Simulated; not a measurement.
# Sr4P2O: one candidate structure, part 2 of 2

Where does Sr4P2O go from the start given, structure listed in a database for this formula (I4/mmm, No. 139)?

DFT PBEsol, scalar-relativistic, plane waves, PAW. The steps go on from the part before.

## 4. Changing settings: mp_grid.grid [6, 6, 6], occupations.method tetrahedron, ecutwfc left out, width left out

input.yaml

```yaml
crystal:
  lattice:
    - [-2.3802629315, 2.3802629315, 7.9111587901]
    - [2.3802629315, -2.3802629315, 7.9111587901]
    - [2.3802629315, 2.3802629315, -7.9111587901]
  atoms:
    - { symbol: Sr, position: [0.6751253871, 0.6751253871, 0.0] }
    - { symbol: Sr, position: [0.3248746129, 0.3248746129, 0.0] }
    - { symbol: Sr, position: [0.5, 0.0, 0.5] }
    - { symbol: Sr, position: [0.0, 0.5, 0.5] }
    - { symbol: P, position: [0.8650908084, 0.8650908084, 0.0] }
    - { symbol: P, position: [0.1349091916, 0.1349091916, 0.0] }
    - { symbol: O, position: [0.5, 0.5, 0.0] }
kpoints:
  mp_grid: { grid: [6, 6, 6] }
hamiltonian:
  xc: pbesol
scf:
  occupations: { method: tetrahedron }
output:
  forces: true
  eigenvalues: true
  stress: true
```

Run with:

```bash
dft run input.yaml --threads 1 --pin off --max-ram 2560MiB --backend cpu --events-out ev --progress --plain --runs-dir out
```

Output, cut to the lines that bear on the results:

```text
Warning: output.forces, output.stress, relax.cell or npt_langevin: where a Kohn–Sham band that disperses or a degenerate level is filled in part under the method tetrahedron, the forces or the stress that this run publishes need not agree with its energy (scf.occupations.method in the [...]
Warning: RAYON_NUM_THREADS=1 ignored (pool sized by the plan → 1); use --threads N
[...]
Pseudopotentials: kind: paw
Pseudopotential: Sr, paw, valence charge 10, recommended cutoff 420 eV (normal), Sr.paw
Pseudopotential: P, paw, valence charge 5, recommended cutoff 420 eV (normal), P.paw
Pseudopotential: O, paw, valence charge 6, recommended cutoff 420 eV (normal), O.paw
Functional definition: PBEsol
[...]
Crystal: 7 atoms, lattice volume = 179.287 Å³
Basis set: ecut = 420 eV, 3507 PW (Γ), FFT grids on a1+a3, a2+a3, a3, exchange–correlation on 64×64×120 points (8 copies of the dense FFT grid, shifted against one another)
Bands: 35, of which v1, the nominal top of the filled ones, is band 28 counted from 1 (27 counted from 0)
[...]
SCF converged after 7 iterations
Stability not checked: this state was not tested for a lower state beside it, because cold or Methfessel-Paxton smearing, or corrected tetrahedra, fill the levels in a way that the test cannot read (fill_not_monotonic; see scf.lower_state_search)
Free energy (F): -16018.366598 eV
[...]
E sigma→0 (E₀):  -16018.366598 eV
Fermi energy:    7.359555 eV
[...]
--- Forces (eV/Å), atoms counted from 1 ---
  atom   1  Sr     0.00000000    -0.00000000    -0.00258925
  atom   2  Sr    -0.00000000    -0.00000000     0.00258925
  atom   3  Sr    -0.00000000     0.00000000     0.00000000
  atom   4  Sr     0.00000000     0.00000000    -0.00000000
  atom   5  P     -0.00000000     0.00000000    -0.00490977
  atom   6  P     -0.00000000    -0.00000000     0.00490977
  atom   7  O     -0.00000000     0.00000000    -0.00000000
[...]
--- Stress (GPa, compression-positive) ---
       -0.020477       0.000000      -0.000000
        0.000000      -0.020477      -0.000000
        0.000000      -0.000000      -0.040436
  P = ⅓ Tr σ = -0.0271 GPa (-0.271 kbar)
--- Band table (eV; the first three rows and the last of 30) ---
[...]
```

Wall time 11 s (1 thread of Arm Neoverse V1, shared host); peak memory 0.43 GiB.

| run | ending | energy change | pressure (GPa) | gap (eV) | force (eV/Å) | cycles | time |
| --- | --- | --- | --- | --- | --- | --- | --- |
| step 3 | converged | 0 | 0.0 | 1.10 | 0.00 | - | 1.8 min |
| variant | converged | +0.3 meV/atom (σ→0) | 0.0 | 1.10 | 0.00 | 7 | 11 s |

Changing the k-point mesh and smearing hardly moves the energy: +0.3 meV/atom.

## 5. Results

What follows sums up all 2 parts. Changes of volume or cell count from the first structure of part 1.

Formation energies count from the elements, computed with the same settings in runs not shown here.

| quantity | value |
| --- | --- |
| cell (conventional) | a = 4.761 Å, b = 4.761 Å, c = 15.822 Å, α = 90.00°, β = 90.00°, γ = 90.00° |
| space group | I4/mmm (No. 139) |
| volume | 25.61 Å³/atom |
| gap on the mesh | 1.10 eV |
| formation energy from the elements | -1.594 eV/atom |

The space group stayed I4/mmm, and from the first guess the volume went from 26.48 to 25.61 Å³/atom. With -1.59 eV/atom it lies under the elements, which doesn't yet make it stable against other compounds of them.

These are semilocal Kohn-Sham gaps, which aren't the measured quantity. Such gaps usually fall short of the measured ones.
